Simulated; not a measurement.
# Al2Ru: substituted relatives

The structure type of Al2Ru is kept and its elements are changed: Al → Sb. Wanted are volume, gap and formation energy of each.

Program: an electronic-structure code. Level of theory: DFT r2SCAN, scalar-relativistic, plane waves, PAW. These are calculated values, not measurements.

1 further run of the same task is left out (set aside as unsound or not needed).

**1. Starting point**

Symmetry: I4/mmm, No. 139, tetragonal system. Conventional cell: a = 3.122 Å, b = 3.122 Å, c = 8.445 Å, α = 90.00°, β = 90.00°, γ = 90.00°. Al (site symmetry 4mm) is surrounded by 5 Ru at 2.58 to 2.88 Å and 5 Al at 2.69 Å. Ru (site symmetry 4/mmm) is surrounded by 10 Al at 2.58 to 2.88 Å.

Coordinates:

```
CELL_PARAMETERS angstrom
-1.56091 1.56091 4.22249
1.56091 -1.56091 4.22249
1.56091 1.56091 -4.22249
ATOMIC_POSITIONS crystal
Al 0.65909 0.65909 0.00000
Al 0.34091 0.34091 0.00000
Ru 0.00000 0.00000 0.00000
```

It goes back to an entry of the Materials Project, which need not be the stable form.

It is the result of an earlier relaxation at this level (volume 13.72 Å³/atom; gap on the mesh: none (metal)).

**2. The substitution Al → Sb**

The start of Sb2Ru: fractional positions of relaxed Al2Ru, cell scaled by 1.062, a guess from tabulated radii.

**3. Quick check of gap, pressure and forces (Sb2Ru)**

Input file input.yaml:

```yaml
crystal:
  lattice:
    - [-1.6572711781, 1.6572711781, 4.4831621663]
    - [1.6572711781, -1.6572711781, 4.4831621663]
    - [1.6572711781, 1.6572711781, -4.4831621663]
  atoms:
    - { symbol: Sb, position: [0.6590940356, 0.6590940356, 0.0] }
    - { symbol: Sb, position: [0.3409059644, 0.3409059644, 0.0] }
    - { symbol: Ru, position: [0.0, 0.0, 0.0] }
basis:
  ecutwfc: 500
kpoints:
  mp_grid: { grid: [8, 8, 8] }
hamiltonian:
  xc: r2scan
scf:
  occupations: { method: gaussian, width: 0.1 }
output:
  forces: true
  stress: true
  eigenvalues: true
```

Started as:

```console
> dft run input.yaml --threads 1 --pin off --max-ram 2560MiB --backend cpu --events-out ev --progress --plain --runs-dir out
```

Standard output, cut to the lines that bear on the results:

```text
Warning: RAYON_NUM_THREADS=1 ignored (pool sized by the plan → 1); use --threads N
[...]
Pseudopotentials: kind: paw
Pseudopotential: Sb, paw, valence charge 15, recommended cutoff 500 eV (meta_gga), Sb.paw
Pseudopotential: Ru, paw, valence charge 16, recommended cutoff 500 eV (meta_gga), Ru.paw
Functional definition: r2SCAN
[...]
Crystal: 3 atoms, lattice volume = 49.253 Å³
Basis set: ecut = 500 eV, 1261 PW (Γ), FFT grids on a1+a3, a2+a3, a3, exchange–correlation on 100×100×160 points (64 copies of the dense FFT grid, shifted against one another)
Bands: 28, of which v1, the nominal top of the filled ones, is band 23 counted from 1 (22 counted from 0)
Symmetry: 16 space group operations
[...]
SCF iter   7: F=-18886.121631 eV  HF=-18886.121631 eV  |F-HF|=1.58e-8  |Δ(HF+E_count)|=   1.23e-6  Δρ=1.31e-5  dr2=9.68e-8  dr2_τ=6.11e-9  ethr=2.17e-10  ⟨swp⟩=6.1  Hψ=7534  notcnv=0
[...]
SCF converged after 7 iterations
Free energy (F): -18886.121631 eV
[...]
E sigma→0 (E₀):  -18886.117917 eV
Entropy (-TS):   -0.007428 eV (-2.476 meV/atom)
Fermi energy:    21.067779 eV
[...]
--- Forces (eV/Å), atoms counted from 1 ---
  atom   1  Sb     0.00000000    -0.00000000    -1.16479546
  atom   2  Sb    -0.00000000     0.00000000     1.16479546
  atom   3  Ru     0.00000000     0.00000000    -0.00000000
[...]
--- Stress (GPa, compression-positive) ---
       42.516274       0.000000       0.000000
        0.000000      42.516274      -0.000000
       -0.000000      -0.000000      42.399960
  P = ⅓ Tr σ = 42.4775 GPa (424.775 kbar)
--- Band table (eV; the first three rows and the last of 59) ---
[...]
```

Wall time 18 s (1 thread of Intel Xeon at 2.50GHz (Skylake/Cascade Lake), shared host); peak memory 0.5 GiB.

The probe gives pressure 42.5 GPa, largest force 1.16 eV/Å, gap on this mesh none (metal). Stress or forces are large, so a loose relaxation on a coarse mesh comes first.

(Part 1 of 3 ends here.)
